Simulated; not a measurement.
**SrAlGeH: energy over the lattice constants a and c**

How does the energy of SrAlGeH (P3m1, No. 156; 4 atoms in the cell) change over two coordinates at once? A grid of runs gives the map.

Method: DFT LDA, scalar-relativistic, plane waves, PAW.

16 further runs of the same task are left out: 1 that didn't finish, 15 set aside as unsound or not needed.

### 1 Starting point

It takes space group P3m1 (No. 156, trigonal). The conventional cell has a = 4.266 Å, b = 4.266 Å, c = 4.967 Å, α = 90.00°, β = 90.00°, γ = 120.00°. Sr (site symmetry 3m) has 3 H at 2.51 Å as nearest neighbours. Al (site symmetry 3m) has 1 H at 1.75 Å as nearest neighbours. Ge (site symmetry 3m) is surrounded by 3 Al at 2.52 Å. Around H (site symmetry 3m) lie 1 Al at 1.75 Å and 3 Sr at 2.51 Å.

As a file:

```cif
data_structure
_symmetry_space_group_name_H-M 'P3m1'
_symmetry_Int_Tables_number 156
_cell_length_a 4.2658
_cell_length_b 4.2658
_cell_length_c 4.9673
_cell_angle_alpha 90.000
_cell_angle_beta 90.000
_cell_angle_gamma 120.000
_cell_volume 78.28
loop_
_atom_site_label
_atom_site_type_symbol
_atom_site_symmetry_multiplicity
_atom_site_Wyckoff_symbol
_atom_site_fract_x
_atom_site_fract_y
_atom_site_fract_z
_atom_site_occupancy
Sr1 Sr 1 b 0.33333 0.66667 0.00460 1
Al1 Al 1 a 0.00000 0.00000 0.45805 1
Ge1 Ge 1 c 0.66667 0.33333 0.56130 1
H1 H 1 a 0.00000 0.00000 0.10525 1
```

The structure comes from the Materials Project (structure only).

### 2 A first look at the start

input.yaml

```yaml
crystal:
  lattice:
    - [4.2657904268, 0.0, 0.0]
    - [-2.1328952134, 3.6942828768, 0.0]
    - [0.0, 0.0, 4.967268]
  atoms:
    - { symbol: Sr, position: [0.33333333, 0.66666667, 0.004601] }
    - { symbol: Al, position: [0.0, 0.0, 0.458049] }
    - { symbol: Ge, position: [0.66666667, 0.33333333, 0.561296] }
    - { symbol: H, position: [0.0, 0.0, 0.105252] }
basis:
  ecutwfc: 520.0
kpoints:
  mp_grid: { grid: [6, 6, 4] }
hamiltonian:
  xc: lda
  pseudopotentials: { kind: paw }
scf:
  occupations: { method: gaussian, width: 0.1 }
output:
  forces: true
  stress: true
  eigenvalues: true
```

Launch:

```console
> dft run input.yaml --threads 1 --pin off --max-ram 2048MiB --backend cpu --events-out ev --progress --plain --runs-dir out
```

The log of the run (excerpt; [...] marks lines left out):

```text
Warning: RAYON_NUM_THREADS=1 ignored (pool sized by the plan → 1); use --threads N
[...]
Pseudopotentials: kind: paw
Pseudopotential: Sr, paw, valence charge 10, recommended cutoff 420 eV (normal), Sr.paw
Pseudopotential: Al, paw, valence charge 3, recommended cutoff 420 eV (normal), Al.paw
Pseudopotential: Ge, paw, valence charge 14, recommended cutoff 420 eV (normal), Ge.paw
Pseudopotential: H, paw, valence charge 1, recommended cutoff 420 eV (normal), H.paw
Functional definition: SPW92
[...]
Crystal: 4 atoms, lattice volume = 78.279 Å³
Basis set: ecut = 520 eV, 2065 PW (Γ)
Bands: 18, of which v1, the nominal top of the filled ones, is band 14 counted from 1 (13 counted from 0)
Symmetry: 6 space group operations
[...]
E sigma→0 (E₀):  -8190.785518 eV
Entropy (-TS):   -0.000000 eV (-0.000 meV/atom)
Fermi energy:    7.606388 eV
[...]
--- Forces (eV/Å), atoms counted from 1 ---
  atom   1  Sr    -0.00000000    -0.00000000    -0.06579905
  atom   2  Al     0.00000000     0.00000000     0.06270695
  atom   3  Ge    -0.00000000    -0.00000000     0.00872321
  atom   4  H     -0.00000000    -0.00000000    -0.00562411
[...]
--- Stress (GPa, compression-positive) ---
       -3.896206      -0.000000      -0.000000
       -0.000000      -3.896206      -0.000000
       -0.000000      -0.000000      -3.357582
  P = ⅓ Tr σ = -3.7167 GPa (-37.167 kbar)
--- Band table (eV; the first three rows and the last of 24) ---
  k-point 0: bands = ["-27.8236", "-16.3902", "-16.3902", "-16.3476", "-16.3476", "-16.3440", "-9.9574", "-9.7967", "-9.7967", "-2.5540", "2.6606", "5.8636", "6.6940", "6.6940", "8.5193", "10.4073", "10.4073", "11.6310"]
[...]
```

It took 8.6 s on 1 thread of Arm Neoverse N1, shared host; peak memory 0.32 GiB.

Read-out: pressure -3.7 GPa, largest force 0.07 eV/Å, gap on this mesh 0.67 eV. By this gap the next run takes a mesh of 9×9×6 and a smearing of 0.02 eV.

### 3 The relaxation

input.yaml: that of step 2 with these lines changed.

```diff
@@ -13,3 +13,3 @@
 kpoints:
-  mp_grid: { grid: [6, 6, 4] }
+  mp_grid: { grid: [9, 9, 6] }
 hamiltonian:
@@ -18,3 +18,3 @@
 scf:
-  occupations: { method: gaussian, width: 0.1 }
+  occupations: { method: gaussian, width: 0.02 }
 output:
@@ -23 +23,10 @@
   eigenvalues: true
+  write_density: true
+  write_potential: true
+  elf: true
+  volumetric_format: npy
+relax:
+  adjacent_minimum: "off"
+  f_tol: 0.005
+  max_steps: 80
+  cell: { stress_tol: 0.05 }
```

Launch:

```console
> dft run input.yaml --threads 1 --pin off --max-ram 2048MiB --backend cpu --events-out ev --progress --plain --runs-dir out
```

The log of the run:

```text
Warning: RAYON_NUM_THREADS=1 ignored (pool sized by the plan → 1); use --threads N
Engine: dft, aarch64-unknown-linux-gnu
[... 6 set-up lines as earlier in the session ...]
  exchange = slater_x
  correlation = pw_c
Crystal: 4 atoms, lattice volume = 78.279 Å³
Basis set: ecut = 520 eV, 2065 PW (Γ)
Bands: 18, of which v1, the nominal top of the filled ones, is band 14 counted from 1 (13 counted from 0)
[... 1 set-up line as earlier in the session ...]
Space group: P3m1 (ITA 156), of the structure as read, at distance tolerance 4.3e-5 Å
k-points: 62 of 486 (time reversal used)
Non-local potential: Sr, projectors of the file, l = 0: 3, l = 1: 2, l = 2: 2
Non-local potential: Al, projectors of the file, l = 0: 2, l = 1: 2, l = 2: 1
Non-local potential: Ge, projectors of the file, l = 0: 2, l = 1: 2, l = 2: 3, l = 3: 1
Non-local potential: H, projectors of the file, l = 0: 2, l = 1: 1
PAW form: soft (Blöchl's): semilocal exchange-correlation on the pseudo side does not see the compensation charge
PAW frozen core: Sr, regenerated for the run's functional, and the local potential with it (the file was generated under x = pbe(κ = 0.804, μ = 0.2195149727645171), c = pbe(β = 0.06672455060314922))
PAW frozen core: Al, regenerated for the run's functional, and the local potential with it (the file was generated under x = pbe(κ = 0.804, μ = 0.2195149727645171), c = pbe(β = 0.06672455060314922))
PAW frozen core: Ge, regenerated for the run's functional, and the local potential with it (the file was generated under x = pbe(κ = 0.804, μ = 0.2195149727645171), c = pbe(β = 0.06672455060314922))
PAW one-centre angular grid: Sr, 110 points (default); XC on 64 Gauss nodes
PAW one-centre angular grid: Al, 110 points (default); XC on 64 Gauss nodes
PAW one-centre angular grid: Ge, 590 points (default); XC on 64 Gauss nodes
PAW one-centre angular grid: H, 110 points (default); XC on 64 Gauss nodes
Initial density: superposition of atomic densities (neutral atoms: chi_scale 0, normalization atom), corrected by the library's trained network
Initial wavefunctions: pseudopotential atomic-orbital guess
Functional: x = slater, c = lda
SCF iter   1: F=—  HF=-8190.801181 eV  |F-HF|=—  |Δ(HF+E_count)|=         —  Δρ=6.52e-3  dr2=2.17e-2  ethr=1.77e-3  ⟨swp⟩=7.7  Hψ=7077  notcnv=0
preconditioner: auto → Resta (q_TF=auto, 2.299 Å⁻¹)  ε∞=4.7  [insulator: Δε(μ)=0.523 eV  Ē_g=6.924 eV  σ=0.020 eV  W_gap=1.00  n_scr=20 (ndim 8)  ℏωp=13.3 eV  f_vac=0.000  D(μ)=0.00/eV (n_scr^D=0)  ε∞_Penn≈4.7]
SCF iter   2: F=—  HF=-8190.795961 eV  |F-HF|=—  |Δ(HF+E_count)|=   5.22e-3  Δρ=3.26e-3  dr2=6.16e-3  ethr=7.74e-5  ⟨swp⟩=2.1  Hψ=2068  notcnv=0
SCF iter   3: F=—  HF=-8190.794356 eV  |F-HF|=—  |Δ(HF+E_count)|=   1.61e-3  Δρ=4.85e-4  dr2=1.56e-4  ethr=2.20e-5  ⟨swp⟩=2.4  Hψ=1637  notcnv=0
SCF iter   4: F=—  HF=-8190.794343 eV  |F-HF|=—  |Δ(HF+E_count)|=   1.34e-5  Δρ=1.46e-4  dr2=1.72e-5  ethr=5.58e-7  ⟨swp⟩=2.3  Hψ=1750  notcnv=0
SCF iter   5: F=—  HF=-8190.794340 eV  |F-HF|=—  |Δ(HF+E_count)|=   2.99e-6  Δρ=4.26e-5  dr2=1.15e-6  ethr=6.15e-8  ⟨swp⟩=2.0  Hψ=1924  notcnv=0
SCF iter   6: F=—  HF=-8190.794339 eV  |F-HF|=—  |Δ(HF+E_count)|=   1.00e-6  Δρ=1.89e-5  dr2=3.13e-7  ethr=3.57e-10  ⟨swp⟩=12.2  Hψ=11124  notcnv=0
SCF iter   7: F=-8190.794339 eV  HF=-8190.794339 eV  |F-HF|=4.60e-9  |Δ(HF+E_count)|=   7.27e-8  Δρ=5.32e-6  dr2=1.66e-8  ethr=3.57e-10  ⟨swp⟩=10.3  Hψ=8458  notcnv=0
SCF 1 converged in 7 iterations: F = -8190.794339 eV  dr2 = 1.66e-8
relax step   1: F+E_penalty+E_count = -8190.79433864 eV  Δ(F+E_penalty+E_count) = +0.000e0 eV  max|allowed force component| = 6.644e-2 eV/Å  Δτ_max = 0.0000 Å  P = -3.696 GPa  Ω = 78.279 Å³  (7 SCF iters, dr2 threshold 1.00e-7 eV, accepted)
Crystal: 4 atoms, lattice volume = 70.831 Å³
Basis set: ecut = 520 eV, 1907 PW (Γ)
Initial density: handed on by an earlier stage of this run
Initial wavefunctions: those handed on with the density
iter 1 solved again at ethr=2.84e-4 eV; its pass at ethr=3.10e-3 eV (dr2=7.95e-2 eV) is discarded
SCF iter   1: F=—  HF=-8190.835287 eV  |F-HF|=—  |Δ(HF+E_count)|=         —  Δρ=8.19e-3  dr2=8.17e-2  ethr=2.84e-4  ⟨swp⟩=1.4  Hψ=8290  notcnv=0
preconditioner: auto → Resta (q_TF=auto, 2.337 Å⁻¹)  ε∞=3.1  [insulator: Δε(μ)=0.241 eV  Ē_g=12.102 eV  σ=0.020 eV  W_gap=1.00  n_scr=20 (ndim 8)  ℏωp=17.6 eV  f_vac=0.000  D(μ)=0.00/eV (n_scr^D=0)  ε∞_Penn≈3.1]
SCF iter   2: F=—  HF=-8190.811419 eV  |F-HF|=—  |Δ(HF+E_count)|=   2.39e-2  Δρ=3.84e-3  dr2=1.52e-2  ethr=2.84e-4  ⟨swp⟩=2.6  Hψ=1640  notcnv=0
SCF iter   3: F=—  HF=-8190.806124 eV  |F-HF|=—  |Δ(HF+E_count)|=   5.30e-3  Δρ=8.71e-4  dr2=4.35e-4  ethr=5.43e-5  ⟨swp⟩=3.8  Hψ=2337  notcnv=0
SCF iter   4: F=—  HF=-8190.805865 eV  |F-HF|=—  |Δ(HF+E_count)|=   2.59e-4  Δρ=3.51e-4  dr2=7.53e-5  ethr=1.55e-6  ⟨swp⟩=2.0  Hψ=1925  notcnv=0
SCF iter   5: F=—  HF=-8190.805860 eV  |F-HF|=—  |Δ(HF+E_count)|=   4.70e-6  Δρ=6.78e-5  dr2=2.92e-6  ethr=2.69e-7  ⟨swp⟩=2.8  Hψ=2245  notcnv=0
SCF iter   6: F=-8190.805860 eV  HF=-8190.805860 eV  |F-HF|=9.49e-9  |Δ(HF+E_count)|=   2.10e-8  Δρ=1.27e-5  dr2=1.11e-7  ethr=1.43e-9  ⟨swp⟩=12.0  Hψ=9824  notcnv=0
SCF 2 converged in 6 iterations: F = -8190.805860 eV  dr2 = 1.11e-7
relax step   2: F+E_penalty+E_count = -8190.80586022 eV  Δ(F+E_penalty+E_count) = -1.152e-2 eV  max|allowed force component| = 6.174e-1 eV/Å  Δτ_max = 0.1072 Å  P = +1.783 GPa  Ω = 70.831 Å³  energy of the carried Pulay correction = +3.439e-4 eV  (6 SCF iters, dr2 threshold 4.00e-7 eV, accepted)
Crystal: 4 atoms, lattice volume = 71.278 Å³
iter 1 solved again at ethr=6.02e-4 eV; its pass at ethr=3.10e-3 eV (dr2=1.69e-1 eV) is discarded
SCF iter   1: F=—  HF=-8190.883267 eV  |F-HF|=—  |Δ(HF+E_count)|=         —  Δρ=9.12e-3  dr2=1.76e-1  ethr=6.02e-4  ⟨swp⟩=1.0  Hψ=8154  notcnv=0
preconditioner: auto → Resta (q_TF=auto, 2.335 Å⁻¹)  ε∞=3.1  [insulator: Δε(μ)=0.780 eV  Ē_g=12.064 eV  σ=0.020 eV  W_gap=1.00  n_scr=20 (ndim 8)  ℏωp=17.6 eV  f_vac=0.000  D(μ)=0.00/eV (n_scr^D=0)  ε∞_Penn≈3.1]
SCF iter   2: F=—  HF=-8190.835029 eV  |F-HF|=—  |Δ(HF+E_count)|=   4.82e-2  Δρ=4.17e-3  dr2=2.70e-2  ethr=6.02e-4  ⟨swp⟩=2.3  Hψ=1578  notcnv=0
SCF iter   3: F=—  HF=-8190.826176 eV  |F-HF|=—  |Δ(HF+E_count)|=   8.85e-3  Δρ=9.11e-4  dr2=4.83e-4  ethr=9.66e-5  ⟨swp⟩=3.0  Hψ=2067  notcnv=0
SCF iter   4: F=—  HF=-8190.826065 eV  |F-HF|=—  |Δ(HF+E_count)|=   1.12e-4  Δρ=3.54e-4  dr2=7.22e-5  ethr=1.73e-6  ⟨swp⟩=2.0  Hψ=1922  notcnv=0
SCF iter   5: F=—  HF=-8190.825991 eV  |F-HF|=—  |Δ(HF+E_count)|=   7.36e-5  Δρ=9.16e-5  dr2=4.47e-6  ethr=2.58e-7  ⟨swp⟩=2.0  Hψ=1922  notcnv=0
SCF iter   6: F=-8190.825991 eV  HF=-8190.825991 eV  |F-HF|=9.97e-8  |Δ(HF+E_count)|=   1.95e-7  Δρ=2.12e-5  dr2=2.03e-7  ethr=1.43e-9  ⟨swp⟩=12.6  Hψ=10086  notcnv=0
SCF 3 converged in 6 iterations: F = -8190.825991 eV  dr2 = 2.03e-7
relax step   3: F+E_penalty+E_count = -8190.82599078 eV  Δ(F+E_penalty+E_count) = -2.013e-2 eV  max|allowed force component| = 5.323e-1 eV/Å  Δτ_max = 0.1943 Å  P = +0.809 GPa  Ω = 71.278 Å³  energy of the carried Pulay correction = +3.223e-4 eV  (6 SCF iters, dr2 threshold 4.00e-7 eV, accepted)
[... 11 lines left out ...]
relax step   4: F+E_penalty+E_count = -8190.86293572 eV  Δ(F+E_penalty+E_count) = -3.694e-2 eV  max|allowed force component| = 1.130e-1 eV/Å  Δτ_max = 0.0933 Å  P = -0.368 GPa  Ω = 72.763 Å³  energy of the carried Pulay correction = +2.514e-4 eV  (6 SCF iters, dr2 threshold 4.00e-7 eV, accepted)
[... 10 lines left out ...]
relax step   5: F+E_penalty+E_count = -8190.86490801 eV  Δ(F+E_penalty+E_count) = -1.972e-3 eV  max|allowed force component| = 4.907e-2 eV/Å  Δτ_max = 0.0173 Å  P = -0.169 GPa  Ω = 72.328 Å³  energy of the carried Pulay correction = +2.720e-4 eV  (5 SCF iters, dr2 threshold 4.00e-7 eV, accepted)
[... 8 lines left out ...]
relax step   6: F+E_penalty+E_count = -8190.86576934 eV  Δ(F+E_penalty+E_count) = -8.613e-4 eV  max|allowed force component| = 1.475e-2 eV/Å  Δτ_max = 0.0087 Å  P = -0.011 GPa  Ω = 72.256 Å³  energy of the carried Pulay correction = +2.755e-4 eV  (4 SCF iters, dr2 threshold 3.22e-7 eV, accepted)
[... 8 lines left out ...]
relax step   7: F+E_penalty+E_count = -8190.86585082 eV  Δ(F+E_penalty+E_count) = -8.148e-5 eV  max|allowed force component| = 1.044e-2 eV/Å  Δτ_max = 0.0041 Å  P = -0.015 GPa  Ω = 72.297 Å³  energy of the carried Pulay correction = +2.735e-4 eV  (4 SCF iters, dr2 threshold 3.42e-8 eV, accepted)
[... 7 lines left out ...]
relax step   8: F+E_penalty+E_count = -8190.86586083 eV  Δ(F+E_penalty+E_count) = -1.001e-5 eV  max|allowed force component| = 1.819e-4 eV/Å  Δτ_max = 0.0014 Å  P = +0.002 GPa  Ω = 72.297 Å³  energy of the carried Pulay correction = +2.735e-4 eV  (4 SCF iters, dr2 threshold 6.82e-9 eV, accepted)
Initial wavefunctions: pseudopotential atomic-orbital guess (no wavefunctions were taken with the density)
iter 1 solved again at ethr=8.08e-7 eV; its pass at ethr=3.10e-3 eV (dr2=2.26e-4 eV) is discarded
SCF iter   1: F=—  HF=-8190.865647 eV  |F-HF|=—  |Δ(HF+E_count)|=         —  Δρ=2.94e-5  dr2=5.75e-8  ethr=8.08e-7  ⟨swp⟩=3.2  Hψ=10097  notcnv=0
eigensolver tolerance schedule: the retry pair's looser diagonalisation over-reported the residual by 3937.52 of it (diagonalisation noise at an unbounded share of the residual, at the tolerance the schedule requests for it); recorded, not acted on — ethr = c·dr2/N_el stays at c = 1.0e-1
preconditioner: auto → Resta (q_TF=auto, 2.329 Å⁻¹)  ε∞=3.1  [insulator: Δε(μ)=0.473 eV  Ē_g=12.059 eV  σ=0.020 eV  W_gap=1.00  n_scr=20 (ndim 8)  ℏωp=17.5 eV  f_vac=0.000  D(μ)=0.00/eV (n_scr^D=0)  ε∞_Penn≈3.1]
SCF iter   2: F=—  HF=-8190.865646 eV  |F-HF|=—  |Δ(HF+E_count)|=   1.35e-6  Δρ=1.59e-5  dr2=2.41e-8  ethr=2.05e-10  ⟨swp⟩=3.6  Hψ=2828  notcnv=0
SCF iter   3: F=—  HF=-8190.865646 eV  |F-HF|=—  |Δ(HF+E_count)|=   4.26e-8  Δρ=3.59e-6  dr2=1.45e-9  ethr=8.62e-11  ⟨swp⟩=2.0  Hψ=1424  notcnv=0
SCF iter   4: F=—  HF=-8190.865646 eV  |F-HF|=—  |Δ(HF+E_count)|=   1.44e-9  Δρ=4.95e-7  dr2=1.05e-10  ethr=5.18e-12  ⟨swp⟩=2.2  Hψ=1974  notcnv=0
SCF iter   5: F=—  HF=-8190.865646 eV  |F-HF|=—  |Δ(HF+E_count)|=  1.36e-11  Δρ=2.11e-7  dr2=1.57e-11  ethr=1.00e-12  ⟨swp⟩=6.7  Hψ=5652  notcnv=0
SCF iter   6: F=-8190.865646 eV  HF=-8190.865646 eV  |F-HF|=9.09e-13  |Δ(HF+E_count)|=  2.09e-11  Δρ=4.73e-8  dr2=6.63e-13  ethr=1.00e-12  ⟨swp⟩=6.0  Hψ=5139  notcnv=0
SCF 9 converged in 6 iterations: F = -8190.865646 eV  dr2 = 6.63e-13
relax step   9: F+E_penalty+E_count = -8190.86564554 eV  Δ(F+E_penalty+E_count) = +2.153e-4 eV  max|allowed force component| = 2.128e-4 eV/Å  Δτ_max = 0.0000 Å  P = -0.001 GPa  Ω = 72.297 Å³  stress off target by 1.09e-3 GPa  SCF on the basis re-selected at this cell (its energy is not comparable with the rows above)  (6 SCF iters)
basis re-selected at this cell: Δ(F+E_penalty+E_count) = +2.153e-4 eV, ΔP = -0.003 GPa vs the last step (what re-selecting the basis moved, of the pressure what is left beyond the Pulay correction that the steps carried, after the strain that the cell walked since its last selection, with what the two solves' SCF thresholds leave and, on support functions, any second-order correction that the steps lacked; it is no measure of the basis error at this ecutwfc). The dense FFT grid was sized anew with the basis: this SCF ran on 32×32×36 points, the steps before it on 32×32×40, so part of this shift can come from that change (see relax.cell in the input reference). This SCF's stress stands 1.09e-3 GPa from its target on what of the cell is left free (relax.cell.stress_tol is 5.00e-2 GPa) and its largest allowed force component is 2.13e-4 eV/Å (relax.f_tol is 5.00e-3 eV/Å): within both
SCF converged after 6 iterations
Free energy (F): -8190.865646 eV
Harris-Foulkes:  -8190.865646 eV  (|F-HF|=9.09e-13)
Internal energy: -8190.865646 eV  (E = F + TS)
E sigma→0 (E₀):  -8190.865646 eV
Fermi energy:    8.445658 eV
--- Per-component energies (eV) ---
  E_band       = -222.804695
  E_kinetic    = 396.856678
  E_local      = -3239.531830  (includes V_loc(G=0)·N_el)
  E_nonlocal   = 640.176246
  E_hartree    = 1308.005573
  E_xc         = -296.720897
  E_vxc        = -270.074026  (∫ρ·V_xc dr)
  E_paw        = -4982.780490  (= ΣΔE_a)
  E_vpaw       = -366.242609  (= ΣTr[D̂ρ^β])
  E_aug_tail   = -0.000264  (compensation charges beyond the density's cutoff)
  E_ewald      = -2019.128841
  E_core_change = 2.258178  (= ΣΔE_core)
  E_smearing   = -0.000000  (= −TS)
  E_closure    = -0.000000  (closes the sum)
  Σ components = -8190.865646   (vs F -8190.865646, Δ=0.00e0)
--- Forces (eV/Å), atoms counted from 1 ---
  atom   1  Sr     0.00000000    -0.00000000    -0.00011479
  atom   2  Al     0.00000000     0.00000000    -0.00015018
  atom   3  Ge     0.00000000    -0.00000000     0.00005502
  atom   4  H      0.00000000    -0.00000000     0.00021375
  max |Σ_I F_I| component: 3.81e-6 eV/Å
--- Stress (GPa, compression-positive) ---
       -0.000420       0.000000      -0.000000
        0.000000      -0.000420       0.000000
       -0.000000       0.000000      -0.001093
  P = ⅓ Tr σ = -0.0006 GPa (-0.006 kbar)
--- Band table (eV; the first three rows and the last of 62) ---
  k-point 0: bands = ["-26.7363", "-15.6086", "-15.6086", "-15.5561", "-15.5561", "-15.5518", "-8.9213", "-8.7252", "-8.7252", "-2.0697", "3.5445", "6.7059", "7.3392", "7.3392", "9.4403", "11.2769", "11.2769", "12.6075"]
  k-point 1: bands = ["-26.7358", "-15.6086", "-15.6086", "-15.5562", "-15.5562", "-15.5516", "-8.9485", "-8.7239", "-8.7239", "-1.9151", "3.1051", "7.0774", "7.4393", "7.4393", "9.6203", "10.6971", "10.6971", "12.1613"]
  k-point 2: bands = ["-26.7350", "-15.6085", "-15.6085", "-15.5563", "-15.5563", "-15.5513", "-9.0015", "-8.7211", "-8.7211", "-1.5579", "2.3240", "7.6757", "7.6757", "7.7788", "9.8779", "10.1021", "10.1021", "11.2304"]
  k-point 61: bands = ["-26.7169", "-15.6069", "-15.6059", "-15.5581", "-15.5568", "-15.5477", "-8.9322", "-8.9235", "-8.8877", "-0.0051", "1.9844", "4.1120", "5.1020", "6.8128", "10.4239", "12.1617", "13.3494", "13.3546"]
--- Relaxed structure (8 steps of the walk, 8 accepted, 1 SCFs on fresh bases) ---
  F+E_penalty+E_count = -8190.86564554 eV   max|allowed force component| = 2.128e-4 eV/Å   (the final SCF, on the basis selected at the relaxed cell)
  cell:  # Å, volume = 72.2974 Å³
    - [4.1899082226245365, -5.616411347743249e-18, 3.5850153679777965e-33]
    - [-2.0949541113122683, 3.6285669603181545, 1.3509298911169735e-32]
    - [4.1745445357692836e-33, 2.0574540926291473e-32, 4.755358494446578]
  atoms:
    - { symbol: Sr, position: [0.3333333333333333, 0.6666666666666666, 0.006585326845893256] }
    - { symbol: Al, position: [8.735486764779766e-34, 8.667063782902724e-34, 0.46367088284204744] }
    - { symbol: Ge, position: [0.6666666666666666, 0.3333333333333333, 0.562602502963413] }
    - { symbol: H, position: [1.835653346928119e-33, 1.918049453710052e-33, 0.09633928734864657] }
```

Run time: 4.3 min. Hardware: 1 thread of Arm Neoverse N1, shared host; peak memory 0.46 GiB.

The steps of the relaxation:

| step | energy from step 1 (eV/cell) | largest force component (eV/Å) | pressure (GPa) | volume (Å³) |
| --- | --- | --- | --- | --- |
| 1 | 0.0000 | 0.0664 | -3.70 | 78.28 |
| 2 | -0.0115 | 0.6174 | 1.78 | 70.83 |
| 3 | -0.0317 | 0.5323 | 0.81 | 71.28 |
| 4 | -0.0686 | 0.1130 | -0.37 | 72.76 |
| 5 | -0.0706 | 0.0491 | -0.17 | 72.33 |
| 6 | -0.0714 | 0.0147 | -0.01 | 72.26 |
| 7 | -0.0715 | 0.0104 | -0.02 | 72.30 |
| 8 | -0.0715 | 0.0002 | 0.00 | 72.30 |
| 9 | -0.0713 | 0.0002 | 0.00 | 72.30 |

Step 1 is the start. Step 9 repeats the geometry before it on a plane-wave basis chosen anew for that cell, so its energy need not be comparable with the rows above.

|  | before | after | change |
| --- | --- | --- | --- |
| a (Å) | 4.266 | 4.190 | -1.8 % |
| b (Å) | 4.266 | 4.190 | -1.8 % |
| c (Å) | 4.967 | 4.755 | -4.3 % |
| volume (Å³/atom) | 19.57 | 18.07 | -7.6 % |
| shortest distance (Å) | 1.752 | 1.747 | -0.3 % |
| space group (0.01 Å) | P3m1 | P3m1 | same |

The run keeps the 6 symmetry operations of the start, so it could not have lowered the symmetry.

Density in a lattice plane of the grid's cell (edges 4.19 and 4.76 Å, at 0.000 of the third edge), which holds Al and H.

Ten even steps from '0' (0.06 e/Å³) to '9' (1.70 e/Å³):
```
0000000000000000000000
0000000000000000000000
0000000000000000000000
0000000000000000000000
0000000000000000000000
0000000000000000000000
0000000000000000000000
0000000000010110000000
0000111111111111011000
0000011110000111110000
0000011000000000110000
0000000000000000000000
0000000000000000000000
1110000000000000000011
2211000000000000000112
3321000000000000000123
7531000000000000000135
9731000000000000000137
6521000000000000000125
2210000000000000000012
```
Columns run along the first of these edges and rows up along the second, over one cell in 22 and 20 even steps from the bottom left corner. Atoms in the plane (fractional): Al at (0.00, 0.46), H at (0.00, 0.10).

ELF in the same plane.

Ten even steps from '0' (0.02) to '9' (1.00):
```
8875200001111100002578
4432100000111000001234
2111100000000000001111
1111111111111111111111
2222333333333333333222
3334455554444455554433
2345566655555556665543
0124676665555566676421
0003677765545567776300
1001577765555567775100
1101467665555566764101
0001356665555566653100
1112345544444445543211
7764433333222333334467
9987532111111111235789
9998631000000000136899
9999731000000000137999
9999731000111000137999
9999620001222100026999
9998410001222100014899
```
Columns run along the first of these edges and rows up along the second, over one cell in 22 and 20 even steps from the bottom left corner. Atoms in the plane (fractional): Al at (0.00, 0.46), H at (0.00, 0.10).

Both are smooth fields of the valence electrons: close to the nuclei they are not physical.

The highest ELF values outside the cores: 1.00 at H; 0.87 on the Al–Ge line, 1.1 Å from Al; 0.76 beside Ge, off the lines to its neighbours, 1.5 Å from Ge.

[end of part 1 of 3]
